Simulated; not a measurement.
# HgTe (P3_221): from the listed cell to zero pressure, part 2 of 3

Where does the pressure of HgTe (P3_221) vanish?

DFT r²SCAN, scalar-relativistic, plane waves, PAW. The steps go on from the part before. The runs add the D3(BJ) dispersion term to the functional named.

### 3 Another level, run 2

Contents of input.yaml:

```yaml
crystal:
  lattice:
    - [4.5274350794, 0.0, 0.0]
    - [-2.2637175397, 3.9208737927, 0.0]
    - [0.0, 0.0, 10.2673944706]
  atoms:
    - { symbol: Hg, position: [0.661487763, 0.661487763, 0.0] }
    - { symbol: Hg, position: [0.338512237, 0.0, 0.6666666667] }
    - { symbol: Hg, position: [0.0, 0.338512237, 0.3333333333] }
    - { symbol: Te, position: [0.543796341, 0.543796341, 0.5] }
    - { symbol: Te, position: [0.456203659, 0.0, 0.1666666667] }
    - { symbol: Te, position: [0.0, 0.456203659, 0.8333333333] }
basis:
  ecutwfc: 500
  ecutrho_ratio: 4
kpoints:
  mp_grid: { grid: [8, 8, 4] }
hamiltonian:
  xc: r2scan
  dispersion: d3bj
scf:
  occupations: { method: gaussian, width: 0.05 }
output:
  forces: true
  stress: true
  eigenvalues: true
relax:
  f_tol: 0.02
  max_steps: 40
  cell: { stress_tol: 0.2, fix: [volume] }
```

Run with:

```bash
dft run input.yaml --threads 4 --pin off --max-ram 10240MiB --backend cpu --events-out ev --progress --plain --runs-dir out
```

Standard output:

```text
Warning: the engine holds no damping parameters fitted to this dispersion correction and functional, so the run takes those fitted to r2scan beside the three-body term, which d3bj leaves out (hamiltonian.dispersion, under Limitations)
Warning: RAYON_NUM_THREADS=4 ignored (pool sized by the plan → 4); use --threads N
Engine: dft, aarch64-unknown-linux-gnu
Pseudopotentials: kind: paw
Pseudopotential: Hg, paw, valence charge 20, recommended cutoff 500 eV (meta_gga), Hg.paw
Pseudopotential: Te, paw, valence charge 16, recommended cutoff 500 eV (meta_gga), Te.paw
Functional definition: r2SCAN
  parameter k0 = 0.174
  parameter k1 = 0.065
  parameter a1 = 4.9479
  exchange = r2scan_x(k0 = k0, k1 = k1, a1 = a1)
  correlation = r2scan_c
Crystal: 6 atoms, lattice volume = 182.262 Å³
Basis set: ecut = 500 eV, 4615 PW (Γ), exchange–correlation on 144×144×300 points (64 copies of the dense FFT grid, shifted against one another)
Bands: 65, of which v1, the nominal top of the filled ones, is band 54 counted from 1 (53 counted from 0)
Symmetry: 6 space group operations
Space group: P3221 (ITA 154), of the structure as read, at distance tolerance 5.7e-5 Å
k-points: 35 of 256 (time reversal used)
Non-local potential: Hg, projectors of the file, l = 0: 3, l = 1: 2, l = 2: 2, l = 3: 1
Non-local potential: Te, projectors of the file, l = 0: 2, l = 1: 2, l = 2: 2, l = 3: 2
PAW form: soft (Blöchl's): semilocal exchange-correlation on the pseudo side does not see the compensation charge
PAW frozen core: Hg, regenerated for the run's functional (the file was generated under x = pbe(κ = 0.804, μ = 0.2195149727645171), c = pbe(β = 0.06672455060314922))
PAW frozen core: Te, regenerated for the run's functional (the file was generated under x = pbe(κ = 0.804, μ = 0.2195149727645171), c = pbe(β = 0.06672455060314922))
PAW one-centre angular grid: Hg, 590 points (default); XC on 160 Gauss nodes
PAW one-centre angular grid: Te, 590 points (default); XC on 160 Gauss nodes
Initial density: superposition of atomic densities (neutral atoms: chi_scale 0, normalization atom), corrected by the library's trained network
Initial wavefunctions: pseudopotential atomic-orbital guess
Functional: x = r2scan, c = r2scan; τ floored in thin density (d = 2e-4 eV/Å³)
SCF iter   1: F=—  HF=-62470.003940 eV  |F-HF|=—  |Δ(HF+E_count)|=         —  Δρ=6.64e-3  dr2=5.71e-2  dr2_τ=4.31e-2  ethr=1.77e-3  ⟨swp⟩=6.7  Hψ=9062  notcnv=0  defer=38
preconditioner: auto → Resta (q_TF=auto, 2.500 Å⁻¹)  ε∞=4.5  [insulator: Δε(μ)=0.631 eV  Ē_g=10.846 eV  σ=0.050 eV  W_gap=1.00  n_scr=50 (ndim 8)  ℏωp=20.2 eV  f_vac=0.047  D(μ)=0.00/eV (n_scr^D=0)  ε∞_Penn≈4.5]
SCF iter   2: F=—  HF=-62470.011185 eV  |F-HF|=—  |Δ(HF+E_count)|=   7.24e-3  Δρ=3.13e-3  dr2=8.83e-3  dr2_τ=2.16e-3  ethr=5.29e-5  ⟨swp⟩=2.0  Hψ=3764  notcnv=0  defer=190
SCF iter   3: F=—  HF=-62470.013318 eV  |F-HF|=—  |Δ(HF+E_count)|=   2.13e-3  Δρ=1.01e-3  dr2=1.19e-3  dr2_τ=4.03e-5  ethr=8.18e-6  ⟨swp⟩=2.0  Hψ=2907  notcnv=0  defer=190
SCF iter   4: F=—  HF=-62470.013808 eV  |F-HF|=—  |Δ(HF+E_count)|=   4.89e-4  Δρ=1.39e-4  dr2=2.39e-5  dr2_τ=5.13e-6  ethr=1.10e-6  ⟨swp⟩=2.0  Hψ=3030  notcnv=0  defer=190
SCF iter   5: F=—  HF=-62470.013721 eV  |F-HF|=—  |Δ(HF+E_count)|=   8.65e-5  Δρ=5.51e-5  dr2=4.14e-6  dr2_τ=3.00e-7  ethr=2.21e-8  ⟨swp⟩=2.0  Hψ=3555  notcnv=0  defer=190
SCF iter   6: F=—  HF=-62470.013725 eV  |F-HF|=—  |Δ(HF+E_count)|=   3.69e-6  Δρ=1.19e-5  dr2=2.15e-7  dr2_τ=1.69e-8  ethr=3.83e-9  ⟨swp⟩=2.0  Hψ=3030  notcnv=0  defer=190
SCF iter   7: F=-62470.013725 eV  HF=-62470.013725 eV  |F-HF|=5.08e-9  |Δ(HF+E_count)|=   2.88e-7  Δρ=2.62e-6  dr2=1.33e-8  dr2_τ=6.75e-10  ethr=9.26e-11  ⟨swp⟩=11.4  Hψ=10962  notcnv=0
SCF 1 converged in 7 iterations: F = -62470.013725 eV  dr2 = 1.33e-8
relax step   1: F+E_penalty+E_count = -62470.01372508 eV  Δ(F+E_penalty+E_count) = +0.000e0 eV  max|allowed force component| = 2.125e-1 eV/Å  Δτ_max = 0.0000 Å  P = -0.080 GPa  Ω = 182.262 Å³  fix = [volume]  reactions: volume -0.080 GPa  (7 SCF iters, dr2 threshold 1.00e-7 eV, accepted)
Initial density: handed on by an earlier stage of this run
Initial wavefunctions: those handed on with the density
iter 1 solved again at ethr=6.12e-6 eV; its pass at ethr=3.10e-3 eV (dr2=6.61e-3 eV) is discarded
SCF iter   1: F=—  HF=-62469.762717 eV  |F-HF|=—  |Δ(HF+E_count)|=         —  Δρ=2.73e-3  dr2=5.47e-3  dr2_τ=4.63e-1  ethr=6.12e-6  ⟨swp⟩=2.6  Hψ=10328  notcnv=0
preconditioner: auto → Resta (q_TF=auto, 2.500 Å⁻¹)  ε∞=4.5  [insulator: Δε(μ)=0.612 eV  Ē_g=10.843 eV  σ=0.050 eV  W_gap=1.00  n_scr=50 (ndim 8)  ℏωp=20.2 eV  f_vac=0.052  D(μ)=0.00/eV (n_scr^D=0)  ε∞_Penn≈4.5]
SCF iter   2: F=—  HF=-62470.020690 eV  |F-HF|=—  |Δ(HF+E_count)|=   2.58e-1  Δρ=1.77e-3  dr2=5.01e-3  dr2_τ=2.29e-4  ethr=5.06e-6  ⟨swp⟩=3.0  Hψ=4763  notcnv=0
SCF iter   3: F=—  HF=-62470.020602 eV  |F-HF|=—  |Δ(HF+E_count)|=   8.82e-5  Δρ=7.88e-4  dr2=8.87e-4  dr2_τ=6.72e-5  ethr=4.64e-6  ⟨swp⟩=2.9  Hψ=3265  notcnv=0
SCF iter   4: F=—  HF=-62470.020880 eV  |F-HF|=—  |Δ(HF+E_count)|=   2.78e-4  Δρ=1.58e-4  dr2=4.97e-5  dr2_τ=6.30e-6  ethr=8.21e-7  ⟨swp⟩=2.0  Hψ=3113  notcnv=0
SCF iter   5: F=—  HF=-62470.020776 eV  |F-HF|=—  |Δ(HF+E_count)|=   1.04e-4  Δρ=4.34e-5  dr2=4.49e-6  dr2_τ=4.76e-7  ethr=4.60e-8  ⟨swp⟩=3.3  Hψ=4084  notcnv=0
SCF iter   6: F=-62470.020779 eV  HF=-62470.020779 eV  |F-HF|=6.49e-9  |Δ(HF+E_count)|=   2.61e-6  Δρ=1.34e-5  dr2=4.41e-7  dr2_τ=3.67e-8  ethr=5.56e-10  ⟨swp⟩=5.5  Hψ=10606  notcnv=0
SCF 2 converged in 6 iterations: F = -62470.020779 eV  dr2 = 4.41e-7
relax step   2: F+E_penalty+E_count = -62470.02077862 eV  Δ(F+E_penalty+E_count) = -7.054e-3 eV  max|allowed force component| = 1.633e-1 eV/Å  Δτ_max = 0.0762 Å  P = +1.060 GPa  Ω = 182.262 Å³  energy of the carried Pulay correction = +1.466e-17 eV  fix = [volume]  reactions: volume +1.060 GPa  (6 SCF iters, dr2 threshold 6.00e-7 eV, accepted)
iter 1 solved again at ethr=1.07e-6 eV; its pass at ethr=3.10e-3 eV (dr2=1.16e-3 eV) is discarded
SCF iter   1: F=—  HF=-62469.982100 eV  |F-HF|=—  |Δ(HF+E_count)|=         —  Δρ=1.23e-3  dr2=1.38e-3  dr2_τ=8.84e-2  ethr=1.07e-6  ⟨swp⟩=3.7  Hψ=10387  notcnv=0
preconditioner: auto → Resta (q_TF=auto, 2.500 Å⁻¹)  ε∞=4.5  [insulator: Δε(μ)=0.702 eV  Ē_g=10.826 eV  σ=0.050 eV  W_gap=1.00  n_scr=50 (ndim 8)  ℏωp=20.2 eV  f_vac=0.051  D(μ)=0.00/eV (n_scr^D=0)  ε∞_Penn≈4.5]
SCF iter   2: F=—  HF=-62470.028841 eV  |F-HF|=—  |Δ(HF+E_count)|=   4.67e-2  Δρ=7.79e-4  dr2=9.03e-4  dr2_τ=5.29e-5  ethr=1.07e-6  ⟨swp⟩=3.0  Hψ=4746  notcnv=0
SCF iter   3: F=—  HF=-62470.028866 eV  |F-HF|=—  |Δ(HF+E_count)|=   2.48e-5  Δρ=4.03e-4  dr2=2.25e-4  dr2_τ=1.27e-5  ethr=8.36e-7  ⟨swp⟩=2.0  Hψ=3169  notcnv=0
SCF iter   4: F=—  HF=-62470.028787 eV  |F-HF|=—  |Δ(HF+E_count)|=   7.84e-5  Δρ=6.54e-5  dr2=9.24e-6  dr2_τ=6.63e-7  ethr=2.08e-7  ⟨swp⟩=2.0  Hψ=3095  notcnv=0
SCF iter   5: F=—  HF=-62470.028792 eV  |F-HF|=—  |Δ(HF+E_count)|=   4.34e-6  Δρ=1.56e-5  dr2=7.05e-7  dr2_τ=4.04e-8  ethr=8.55e-9  ⟨swp⟩=2.1  Hψ=3262  notcnv=0
SCF iter   6: F=-62470.028792 eV  HF=-62470.028792 eV  |F-HF|=3.38e-8  |Δ(HF+E_count)|=   2.64e-7  Δρ=7.29e-6  dr2=1.27e-7  dr2_τ=4.47e-9  ethr=5.56e-10  ⟨swp⟩=7.3  Hψ=9281  notcnv=0
SCF 3 converged in 6 iterations: F = -62470.028792 eV  dr2 = 1.27e-7
relax step   3: F+E_penalty+E_count = -62470.02879199 eV  Δ(F+E_penalty+E_count) = -8.013e-3 eV  max|allowed force component| = 9.127e-3 eV/Å  Δτ_max = 0.0331 Å  P = +0.554 GPa  Ω = 182.262 Å³  energy of the carried Pulay correction = +3.811e-16 eV  fix = [volume]  reactions: volume +0.554 GPa  (6 SCF iters, dr2 threshold 6.00e-7 eV, accepted)
Initial wavefunctions: pseudopotential atomic-orbital guess (no wavefunctions were taken with the density)
iter 1 solved again at ethr=2.73e-7 eV; its pass at ethr=3.10e-3 eV (dr2=2.94e-4 eV) is discarded
SCF iter   1: F=—  HF=-62470.028935 eV  |F-HF|=—  |Δ(HF+E_count)|=         —  Δρ=7.47e-6  dr2=1.31e-7  dr2_τ=7.65e-9  ethr=2.73e-7  ⟨swp⟩=4.0  Hψ=15163  notcnv=0
eigensolver tolerance schedule: the retry pair's looser diagonalisation over-reported the residual by 2251.63 of it (diagonalisation noise at 0.25 of the residual, at the tolerance the schedule requests for it); recorded, not acted on — ethr = c·dr2/N_el stays at c = 1.0e-1
preconditioner: auto → Resta (q_TF=auto, 2.500 Å⁻¹)  ε∞=4.5  [insulator: Δε(μ)=0.675 eV  Ē_g=10.822 eV  σ=0.050 eV  W_gap=1.00  n_scr=50 (ndim 8)  ℏωp=20.2 eV  f_vac=0.051  D(μ)=0.00/eV (n_scr^D=0)  ε∞_Penn≈4.5]
SCF iter   2: F=—  HF=-62470.028783 eV  |F-HF|=—  |Δ(HF+E_count)|=   1.51e-4  Δρ=3.93e-6  dr2=4.23e-8  dr2_τ=1.47e-9  ethr=1.21e-10  ⟨swp⟩=3.0  Hψ=4741  notcnv=0
SCF iter   3: F=—  HF=-62470.028783 eV  |F-HF|=—  |Δ(HF+E_count)|=   9.48e-9  Δρ=1.22e-6  dr2=4.11e-9  dr2_τ=3.10e-10  ethr=3.92e-11  ⟨swp⟩=2.0  Hψ=2935  notcnv=0
SCF iter   4: F=-62470.028783 eV  HF=-62470.028783 eV  |F-HF|=2.04e-10  |Δ(HF+E_count)|=   2.06e-9  Δρ=4.17e-7  dr2=2.94e-10  dr2_τ=3.31e-11  ethr=1.00e-12  ⟨swp⟩=6.9  Hψ=9008  notcnv=0
SCF 4 converged in 4 iterations: F = -62470.028783 eV  dr2 = 2.94e-10
relax step   4: F+E_penalty+E_count = -62470.02878341 eV  Δ(F+E_penalty+E_count) = +8.586e-6 eV  max|allowed force component| = 9.113e-3 eV/Å  Δτ_max = 0.0000 Å  P = +0.554 GPa  Ω = 182.262 Å³  fix = [volume]  reactions: volume +0.554 GPa  stress off target by 2.83e-2 GPa on what of the cell is left free  SCF on the basis re-selected at this cell (its energy is not comparable with the rows above)  (4 SCF iters)
basis re-selected at this cell: Δ(F+E_penalty+E_count) = +8.586e-6 eV, ΔP = +0.000 GPa vs the last step (what re-selecting the basis moved, of the pressure what is left beyond the Pulay correction that the steps carried, after the strain that the cell walked since its last selection, with what the two solves' SCF thresholds leave and, on support functions, any second-order correction that the steps lacked; it is no measure of the basis error at this ecutwfc). This SCF's stress stands 2.83e-2 GPa from its target on what of the cell is left free (relax.cell.stress_tol is 2.00e-1 GPa) and its largest allowed force component is 9.11e-3 eV/Å (relax.f_tol is 2.00e-2 eV/Å): within both
SCF converged after 4 iterations
Free energy (F): -62470.028783 eV
Harris-Foulkes:  -62470.028783 eV  (|F-HF|=2.04e-10)
Internal energy: -62470.028783 eV  (E = F + TS)
E sigma→0 (E₀):  -62470.028783 eV
Fermi energy:    10.343153 eV
--- Per-component energies (eV) ---
  E_band       = -2254.573869
  E_kinetic    = 2352.073387
  E_local      = -12845.970696  (includes V_loc(G=0)·N_el)
  E_nonlocal   = -708.483317
  E_hartree    = 6313.450291
  E_xc         = -969.613632
  E_vxc        = -1203.691027  (∫ρ·V_xc dr)
  E_paw        = -43973.967943  (= ΣΔE_a)
  E_vpaw       = -2555.975280  (= ΣTr[D̂ρ^β])
  E_aug_tail   = 0.001010  (compensation charges beyond the density's cutoff)
  E_vtau       = 80.571806  (kinetic-family band-sum trace: ∫τ·v_τ [+ j·A + Jᵃ·Aᵃ] dr)
  E_ewald      = -12636.768103
  E_disp       = -1.157564  (pairwise vdW)
  E_core_change = 0.407783  (= ΣΔE_core)
  E_smearing   = -0.000000  (= −TS)
  E_closure    = -0.000000  (closes the sum)
  Σ components = -62470.028783   (vs F -62470.028783, Δ=0.00e0)
--- Forces (eV/Å), atoms counted from 1 ---
  atom   1  Hg     0.00177897     0.00308127     0.00000000
  atom   2  Hg    -0.00355795     0.00000000     0.00000000
  atom   3  Hg     0.00177897    -0.00308127    -0.00000000
  atom   4  Te    -0.00455640    -0.00789191    -0.00000000
  atom   5  Te     0.00911280    -0.00000000    -0.00000000
  atom   6  Te    -0.00455640     0.00789191     0.00000000
  max |Σ_I F_I| component: 2.78e-17 eV/Å
--- Stress (GPa, compression-positive) ---
        0.568494      -0.000000      -0.000000
       -0.000000       0.568494      -0.000000
       -0.000000      -0.000000       0.526104
  P = ⅓ Tr σ = 0.5544 GPa (5.544 kbar)
--- Band table (eV; the first three rows and the last of 35) ---
  k-point 0: bands = ["-107.2609", "-107.2609", "-107.2609", "-55.1803", "-55.1803", "-55.1802", "-55.0607", "-55.0606", "-55.0606", "-55.0558", "-55.0558", "-55.0557", "-27.5616", "-27.5616", "-27.5605", "-27.5564", "-27.5564", "-27.5564", "-27.4864", "-27.4864", "-27.4864", "-27.4391", "-27.4389", "-27.4389", "-27.4342", "-27.4342", "-27.4339", "-2.5823", "-1.6301", "-1.6301", "2.2771", "2.2771", "2.5322", "2.5525", "2.5525", "2.6834", "2.8148", "2.8148", "2.8218", "2.9659", "2.9659", "2.9902", "3.0389", "3.0389", "3.0582", "5.2130", "5.2130", "8.2154", "8.5437", "8.7327", "8.7327", "9.7287", "9.7908", "9.7908", "10.6805", "12.5165", "12.5165", "13.5943", "13.5943", "14.3912", "14.9250", "14.9250", "15.8488", "16.9608", "17.2828"]
  k-point 1: bands = ["-107.2609", "-107.2609", "-107.2609", "-55.1803", "-55.1803", "-55.1802", "-55.0607", "-55.0607", "-55.0606", "-55.0559", "-55.0558", "-55.0557", "-27.5617", "-27.5613", "-27.5607", "-27.5565", "-27.5564", "-27.5564", "-27.4864", "-27.4864", "-27.4864", "-27.4391", "-27.4390", "-27.4389", "-27.4343", "-27.4341", "-27.4339", "-2.5135", "-2.0033", "-1.2907", "2.0575", "2.3974", "2.5019", "2.5441", "2.6351", "2.7063", "2.7761", "2.8166", "2.8318", "2.9432", "2.9760", "2.9964", "3.0300", "3.0559", "3.0649", "4.7566", "5.9427", "7.7444", "8.5700", "8.7041", "8.7193", "9.7033", "9.7606", "9.9350", "11.0269", "12.2410", "12.5537", "13.1614", "14.3062", "14.4208", "14.7336", "15.2673", "15.8861", "16.7491", "16.8821"]
  k-point 2: bands = ["-107.2609", "-107.2609", "-107.2609", "-55.1803", "-55.1802", "-55.1802", "-55.0607", "-55.0607", "-55.0606", "-55.0559", "-55.0557", "-55.0557", "-27.5618", "-27.5609", "-27.5609", "-27.5566", "-27.5563", "-27.5563", "-27.4864", "-27.4864", "-27.4864", "-27.4390", "-27.4390", "-27.4389", "-27.4343", "-27.4340", "-27.4340", "-2.3135", "-2.3135", "-1.1437", "1.9387", "2.4508", "2.4508", "2.5548", "2.7092", "2.7092", "2.7535", "2.8182", "2.8182", "2.9524", "2.9524", "3.0043", "3.0337", "3.0673", "3.0673", "4.6048", "6.8450", "6.8450", "8.6462", "8.6462", "8.6873", "9.7232", "9.7232", "10.0058", "11.6949", "11.6949", "12.5120", "13.0484", "14.4845", "14.4845", "15.3838", "15.3838", "15.5027", "16.5431", "16.5581"]
  k-point 34: bands = ["-107.2609", "-107.2609", "-107.2609", "-55.1804", "-55.1803", "-55.1803", "-55.0608", "-55.0607", "-55.0607", "-55.0558", "-55.0558", "-55.0558", "-27.5624", "-27.5605", "-27.5604", "-27.5565", "-27.5565", "-27.5559", "-27.4860", "-27.4860", "-27.4859", "-27.4389", "-27.4387", "-27.4386", "-27.4343", "-27.4342", "-27.4334", "-1.6446", "-1.5770", "-1.3711", "2.0655", "2.6439", "2.6544", "2.6991", "2.7453", "2.8068", "2.8095", "2.8741", "2.8914", "3.0252", "3.0462", "3.0697", "3.1316", "3.2807", "3.3115", "4.6209", "5.0512", "5.4166", "6.9406", "7.0253", "7.3500", "7.5120", "8.1105", "9.1786", "11.8222", "12.0688", "12.4028", "14.1510", "14.4391", "14.7414", "15.8857", "16.1731", "16.9785", "17.1102", "17.9805"]
--- Relaxed structure (3 steps of the walk, 3 accepted, 1 SCFs on fresh bases) ---
  F+E_penalty+E_count = -62470.02878341 eV   max|allowed force component| = 9.113e-3 eV/Å   (the final SCF, on the basis selected at the relaxed cell)
  cell:  # Å, volume = 182.2617 Å³
    - [4.5286683046950325, 2.8707434014702456e-33, 4.562607793825235e-20]
    - [-2.2643341523475162, 3.921941797179305, -1.222547073733649e-20]
    - [1.0347159752165038e-19, 2.77251309955307e-20, 10.261803296346331]
  atoms:
    - { symbol: Hg, position: [0.6583613857794428, 0.6583613857794429, 1.3670197495634967e-20] }
    - { symbol: Hg, position: [0.341638614220557, 1.4747762596495405e-19, 0.6666666666666664] }
    - { symbol: Hg, position: [-8.79424894373252e-21, 0.341638614220557, 0.3333333333333333] }
    - { symbol: Te, position: [0.5342880861306369, 0.534288086130637, 0.4999999999999999] }
    - { symbol: Te, position: [0.46571191386936317, 1.4747762596495405e-19, 0.1666666666666666] }
    - { symbol: Te, position: [-2.7777561237988243e-17, 0.4657119138693631, 0.8333333333333333] }
```

It took 65 s on 4 threads of Arm Neoverse V2, shared host; peak memory 1.1 GiB.

Step by step:

| step | energy from step 1 (meV/atom) | largest force component (eV/Å) | pressure (GPa) | volume (Å³/atom) |
| --- | --- | --- | --- | --- |
| 1 | 0.0 | 0.213 | -0.08 | 30.377 |
| 2 | -1.2 | 0.163 | 1.06 | 30.377 |
| 3 | -2.5 | 0.009 | 0.55 | 30.377 |
| 4 | -2.5 | 0.009 | 0.55 | 30.377 |

Step 1 is the start. Step 4 repeats the geometry before it on a plane-wave basis chosen anew for the final cell, which leaves the energy as it was. The run keeps the 6 symmetry operations that it found, so it can't reach a distortion that breaks them.

This gives: volume 30.377 Å³/atom, pressure 0.55 GPa, mesh gap 0.67 eV.

### 4 Volume adjusted, run 3

Contents of input.yaml:

```yaml
crystal:
  lattice:
    - [4.534698496, 0.0, 0.0]
    - [-2.267349248, 3.927164096, 0.0]
    - [0.0, 0.0, 10.275467498]
  atoms:
    - { symbol: Hg, position: [0.6583613858, 0.6583613858, 0.0] }
    - { symbol: Hg, position: [0.3416386142, 0.0, 0.6666666667] }
    - { symbol: Hg, position: [0.0, 0.3416386142, 0.3333333333] }
    - { symbol: Te, position: [0.5342880861, 0.5342880861, 0.5] }
    - { symbol: Te, position: [0.4657119139, 0.0, 0.1666666667] }
    - { symbol: Te, position: [0.0, 0.4657119139, 0.8333333333] }
basis:
  ecutwfc: 500
  ecutrho_ratio: 4
kpoints:
  mp_grid: { grid: [8, 8, 4] }
hamiltonian:
  xc: r2scan
  dispersion: d3bj
scf:
  occupations: { method: gaussian, width: 0.05 }
output:
  forces: true
  stress: true
  eigenvalues: true
relax:
  f_tol: 0.01
  max_steps: 40
  cell: { stress_tol: 0.1, fix: [volume] }
```

Run with:

```bash
dft run input.yaml --threads 4 --pin off --max-ram 10240MiB --backend cpu --events-out ev --progress --plain --runs-dir out
```

Standard output, shortened:

```text
Warning: the engine holds no damping parameters fitted to this dispersion correction and functional, so the run takes those fitted to r2scan beside the three-body term, which d3bj leaves out (hamiltonian.dispersion, under Limitations)
Warning: RAYON_NUM_THREADS=4 ignored (pool sized by the plan → 4); use --threads N
[...]
Pseudopotentials: kind: paw
Pseudopotential: Hg, paw, valence charge 20, recommended cutoff 500 eV (meta_gga), Hg.paw
Pseudopotential: Te, paw, valence charge 16, recommended cutoff 500 eV (meta_gga), Te.paw
Functional definition: r2SCAN
[...]
    - [-2.2687421808148405, 3.9295767264459203, 1.0303445403263688e-19]
    - [-4.669449069329268e-19, 5.8096210704789545e-34, 10.262853775526931]
  atoms:
    - { symbol: Hg, position: [0.6592346135643246, 0.6592346135643246, 1.4261438641875178e-20] }
    - { symbol: Hg, position: [0.3407653864356756, -3.68103512178824e-20, 0.6666666666666667] }
    - { symbol: Hg, position: [2.778987839000918e-17, 0.34076538643567567, 0.3333333333333334] }
    - { symbol: Te, position: [0.5327140880240634, 0.5327140880240634, 0.5] }
    - { symbol: Te, position: [0.46728591197593666, -3.681035121788278e-20, 0.16666666666666669] }
    - { symbol: Te, position: [1.1110805939846632e-16, 0.4672859119759369, 0.8333333333333335] }
```

It took 64 s on 4 threads of Arm Neoverse V2, shared host; peak memory 1.1 GiB.

Step by step:

| step | energy from step 1 (meV/atom) | largest force component (eV/Å) | pressure (GPa) | volume (Å³/atom) |
| --- | --- | --- | --- | --- |
| 1 | 0.0 | 0.032 | 0.35 | 30.498 |
| 2 | 0.0 | 0.023 | 0.53 | 30.498 |
| 3 | -0.1 | 0.005 | 0.47 | 30.498 |
| 4 | -0.1 | 0.005 | 0.47 | 30.498 |

Step 1 is the start. Step 4 repeats the geometry before it on a plane-wave basis chosen anew for the final cell, which leaves the energy as it was.

This gives: volume 30.498 Å³/atom, pressure 0.47 GPa, mesh gap 0.68 eV.

(Part 2 of 3 ends here.)
